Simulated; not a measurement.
**K2RbAuCl6: a listed cell, distorted in several ways**

How do energy, forces, pressure and gap of K2RbAuCl6 change under distortions that keep the symmetry, other functionals? Each case is one self-consistent run.

Method: DFT PBE, scalar-relativistic, plane waves, PAW.

2 further runs of the same task are left out: 2 that didn't finish.

## Step 1: The system as given

The structure is cubic, space group Fm-3m (No. 225). The conventional cell has a = 11.148 Å, b = 11.148 Å, c = 11.148 Å, α = 90.00°, β = 90.00°, γ = 90.00°. Around K (site symmetry -43m) lie 12 Cl at 3.95 Å. Around Rb (site symmetry m-3m) lie 6 Cl at 3.06 Å. Au (site symmetry m-3m) is surrounded by 6 Cl at 2.51 Å. Cl (site symmetry 4mm) has 1 Au at 2.51 Å and 1 Rb at 3.06 Å as nearest neighbours.

Coordinates:

```cif
data_structure
_symmetry_space_group_name_H-M 'Fm-3m'
_symmetry_Int_Tables_number 225
_cell_length_a 11.1482
_cell_length_b 11.1482
_cell_length_c 11.1482
_cell_angle_alpha 90.000
_cell_angle_beta 90.000
_cell_angle_gamma 90.000
_cell_volume 1385.53
loop_
_atom_site_label
_atom_site_type_symbol
_atom_site_symmetry_multiplicity
_atom_site_Wyckoff_symbol
_atom_site_fract_x
_atom_site_fract_y
_atom_site_fract_z
_atom_site_occupancy
K1 K 8 c 0.25000 0.25000 0.75000 1
Rb1 Rb 4 b 0.50000 0.00000 0.00000 1
Au1 Au 4 a 0.00000 0.00000 0.00000 1
Cl1 Cl 24 e 0.22520 0.00000 0.00000 1
```

The structure comes from the Materials Project (structure only).

## Step 2: A change within the space group

The change: strain xx, yy, zz, yz, xz, xy = +2.1, +2.1, +2.1, +0.0, +0.0, +0.0 %; atoms moved by 0.03 Å root mean square, at most 0.04 Å.

File input.yaml:

```yaml
crystal:
  lattice:
    - [0.0, 5.6891555478, 5.6891555478]
    - [5.6891555478, 0.0, 5.6891555478]
    - [5.6891555478, 5.6891555478, 0.0]
  atoms:
    - { symbol: K, position: [0.75, 0.75, 0.75] }
    - { symbol: K, position: [0.25, 0.25, 0.25] }
    - { symbol: Rb, position: [0.5, 0.5, 0.5] }
    - { symbol: Au, position: [0.0, 0.0, 0.0], spin: -1.0 }
    - { symbol: Cl, position: [0.7713239152, 0.2286760848, 0.2286760848] }
    - { symbol: Cl, position: [0.2286760848, 0.2286760848, 0.7713239152] }
    - { symbol: Cl, position: [0.2286760848, 0.7713239152, 0.7713239152] }
    - { symbol: Cl, position: [0.2286760848, 0.7713239152, 0.2286760848] }
    - { symbol: Cl, position: [0.7713239152, 0.2286760848, 0.7713239152] }
    - { symbol: Cl, position: [0.7713239152, 0.7713239152, 0.2286760848] }
basis:
  ecutwfc: 420
kpoints:
  mp_grid: { grid: [6, 6, 6] }
hamiltonian:
  xc: pbe
scf:
  occupations: { method: gaussian, width: 0.05 }
output:
  forces: true
  stress: true
  eigenvalues: true
  populations: true
  write_density: true
  write_potential: true
  elf: true
  volumetric_format: npy
magnetization:
  spin_polarized: true
```

Run with:

```sh
dft run input.yaml --threads 2 --pin off --max-ram 2662MiB --backend cpu --events-out ev --progress --plain --runs-dir out
```

The program printed, cut to the lines that bear on the results:

```text
Warning: RAYON_NUM_THREADS=2 ignored (pool sized by the plan → 2); use --threads N
[...]
Pseudopotentials: kind: paw
Pseudopotential: K, paw, valence charge 9, recommended cutoff 420 eV (normal), K.paw
Pseudopotential: Rb, paw, valence charge 9, recommended cutoff 420 eV (normal), Rb.paw
Pseudopotential: Au, paw, valence charge 19, recommended cutoff 420 eV (normal), Au.paw
Pseudopotential: Cl, paw, valence charge 7, recommended cutoff 420 eV (normal), Cl.paw
Functional definition: PBE
[...]
Crystal: 10 atoms, lattice volume = 368.276 Å³
Basis set: ecut = 420 eV, 7239 PW (Γ), exchange–correlation on 108×108×108 points (8 copies of the dense FFT grid, shifted against one another)
Bands: 55, of which v1, the nominal top of the filled ones, is band 44 counted from 1 (43 counted from 0)
Symmetry: 48 space group operations
Space group: Fm-3m (ITA 225), of the structure as read, at distance tolerance 7.2e-5 Å
Magnetic group: BNS 225.116 (UNI 1618), of the structure as read, at distance tolerance 7.2e-5 Å
k-points: 16 of 216
[...]
Starting moments: Σ|m| = 1 μB on 1 of 10 sites
[...]
SCF iter   1: F=—  HF=-25987.550808 eV  |F-HF|=—  |Δ(HF+E_count)|=         —  Δρ=3.04e-2 (↑3.04e-2 ↓2.19e-2)  dr2=2.66e1  dr2_m=2.83e-1  M=-1.789 μB ∫|m|=1.795 μB  β_m=1.00  ethr=3.10e-3  ⟨swp⟩=10.4  Hψ=8854  notcnv=0  defer=7
[...]
SCF converged after 15 iterations
Magnetization: -1.9995 μB (43.0003 up, 44.9997 down)
Absolute magnetization: 2.1415 μB (∫|ρ↑−ρ↓|, with the PAW one-centre terms)
Spin contamination: 0.0024 ħ² per cell (⟨S²⟩ above its minimum at these occupations)
[...]
Free energy (F): -25980.582112 eV
[...]
E sigma→0 (E₀):  -25980.582086 eV
Entropy (-TS):   -0.000054 eV (-0.005 meV/atom)
Fermi energy:    1.386089 eV
[...]
--- Forces (eV/Å), atoms counted from 1 ---
  atom   1  K     -0.00000000     0.00000000     0.00000000
  atom   2  K     -0.00000000     0.00000000    -0.00000000
  atom   3  Rb     0.00000000     0.00000000     0.00000000
  atom   4  Au    -0.00000000     0.00000000    -0.00000000
  atom   5  Cl    -0.57437294     0.00000000     0.00000000
  atom   6  Cl    -0.00000000    -0.00000000    -0.57437294
  atom   7  Cl     0.57437294    -0.00000000     0.00000000
  atom   8  Cl    -0.00000000    -0.57437294    -0.00000000
[...]
--- Stress (GPa, compression-positive) ---
       -1.555998       0.000000      -0.000000
       -0.000000      -1.555998      -0.000000
        0.000000      -0.000000      -1.555998
  P = ⅓ Tr σ = -1.5560 GPa (-15.560 kbar)
--- Band table (eV; the first three rows and the last of 32) ---
[...]
--- Löwdin populations: 10 sites ---
  site symbol       q [e]    m [muB]
     0      K      8.1931     0.0026
     1      K      8.1931     0.0026
     2     Rb      8.1940    -0.0277
     3     Au     17.9819    -0.6501
     4     Cl      7.5214    -0.2198
     5     Cl      7.5214    -0.2198
     6     Cl      7.5214    -0.2198
     7     Cl      7.5214    -0.2198
     8     Cl      7.5214    -0.2198
     9     Cl      7.5214    -0.2198
  spilling = 0.003514 (of n_electrons = 88.000000)
```

Run time: 77 s. Hardware: 2 threads of an x86-64 CPU, shared host; peak memory 0.95 GiB.

By site:

| atom | moment in the atom's sphere (μB) | Löwdin electrons |
| --- | --- | --- |
| K1 | 0.00 | 8.19 |
| K2 | 0.00 | 8.19 |
| Rb3 | -0.03 | 8.19 |
| Au4 | -0.72 | 17.98 |
| Cl5 | -0.17 | 7.52 |
| Cl6 | -0.17 | 7.52 |
| Cl7 | -0.17 | 7.52 |
| Cl8 | -0.17 | 7.52 |
| Cl9 | -0.17 | 7.52 |
| Cl10 | -0.17 | 7.52 |

The Löwdin counts miss 0.31 of the 88 electrons, which the atomic orbitals do not span, so they are no charges.

Axes a, b and c in the maps are those of this run's conventional cell (a, b, c = 11.378, 11.378, 11.378 Å).

Density in a lattice plane of the grid's cell (edges 11.38 and 11.38 Å, at 0.000 of the third edge), which holds Rb and Au and Cl.

Ten even steps from ' ' (0.00 e/Å³) to '@' (14.86 e/Å³):
```
--::      ....          ..          ....      ::
                                                
                                                
  ..                                          ..
  ..                  ..  ..                  ..
                      ..  ..                    
                                                
                                                
..          ....      ::--::      ....          
  ..                  ++@@++                  ..
..          ....      ::--::      ....          
                                                
                                                
                      ..  ..                    
  ..                  ..  ..                  ..
  ..                                          ..
                                                
                                                
--::      ....          ..          ....      ::
@@++                  ..  ..                  ++
```
Columns run along the first of these edges and rows up along the second, over one cell in 24 and 20 even steps from the bottom left corner. Atoms in the plane (fractional): Rb at (0.00, 0.50), Rb at (0.50, 0.00), Au at (0.00, 0.00), Au at (0.50, 0.50), Cl at (0.23, 0.00), Cl at (0.73, 0.50), Cl at (0.00, 0.23), Cl at (0.50, 0.73), Cl at (0.27, 0.50), Cl at (0.77, 0.00), Cl at (0.00, 0.77), Cl at (0.50, 0.27).

ELF in the same plane.

Values, 12 rows by 12 columns:
```
0.28 0.16 0.65 0.87 0.33 0.37 0.84 0.36 0.33 0.87 0.66 0.16
0.81 0.65 0.02 0.18 0.01 0.33 0.52 0.33 0.01 0.18 0.02 0.66
0.43 0.87 0.18 0.00 0.18 0.87 0.43 0.87 0.18 0.00 0.18 0.87
0.52 0.33 0.01 0.18 0.02 0.65 0.81 0.66 0.02 0.18 0.01 0.33
0.84 0.37 0.33 0.87 0.65 0.16 0.28 0.16 0.66 0.87 0.33 0.36
0.00 0.84 0.52 0.43 0.81 0.28 0.78 0.28 0.81 0.43 0.52 0.84
0.84 0.36 0.33 0.87 0.66 0.16 0.28 0.16 0.65 0.87 0.33 0.37
0.52 0.33 0.01 0.18 0.02 0.66 0.81 0.65 0.02 0.18 0.01 0.33
0.43 0.87 0.18 0.00 0.18 0.87 0.43 0.87 0.18 0.00 0.18 0.87
0.81 0.66 0.02 0.18 0.01 0.33 0.52 0.33 0.01 0.18 0.02 0.65
0.28 0.16 0.66 0.87 0.33 0.36 0.84 0.37 0.33 0.87 0.65 0.16
0.78 0.28 0.81 0.43 0.52 0.84 0.00 0.84 0.52 0.43 0.81 0.28
```
Columns run along the first of these edges and rows up along the second, over one cell in 12 and 12 even steps from the bottom left corner. Atoms in the plane (fractional): Rb at (0.00, 0.50), Rb at (0.50, 0.00), Au at (0.00, 0.00), Au at (0.50, 0.50), Cl at (0.23, 0.00), Cl at (0.73, 0.50), Cl at (0.00, 0.23), Cl at (0.50, 0.73), Cl at (0.27, 0.50), Cl at (0.77, 0.00), Cl at (0.00, 0.77), Cl at (0.50, 0.27).

Both are smooth fields of the valence electrons: close to the nuclei they are not physical.

Spin density (up less down) in a lattice plane of the grid's cell (edges 11.38 and 11.38 Å, at 0.000 of the third edge), which holds Rb and Au and Cl.

Ten even steps from '0' (-0.64 e/Å³) to '9' (0.00 e/Å³):
```
079999999999999999999997
999999999999999999999999
999999999999999999999999
889999999999899999999998
899999999999899999999999
899999999998889999999999
999999999999999999999999
999999999999999999999999
999999999997079999999999
999997888970307988879999
999999999997079999999999
999999999999999999999999
999999999999999999999999
899999999998889999999999
899999999999899999999999
889999999999899999999998
999999999999999999999999
999999999999999999999999
079999999999999999999997
307988879999999997888970
```
Columns run along the first of these edges and rows up along the second, over one cell in 24 and 20 even steps from the bottom left corner. Atoms in the plane (fractional): Rb at (0.00, 0.50), Rb at (0.50, 0.00), Au at (0.00, 0.00), Au at (0.50, 0.50), Cl at (0.23, 0.00), Cl at (0.73, 0.50), Cl at (0.00, 0.23), Cl at (0.50, 0.73), Cl at (0.27, 0.50), Cl at (0.77, 0.00), Cl at (0.00, 0.77), Cl at (0.50, 0.27).

Outside the cores ELF peaks at 0.90 beside Cl, off the lines to its neighbours, 0.8 Å from Cl.

(Continued in part 2 of 2.)
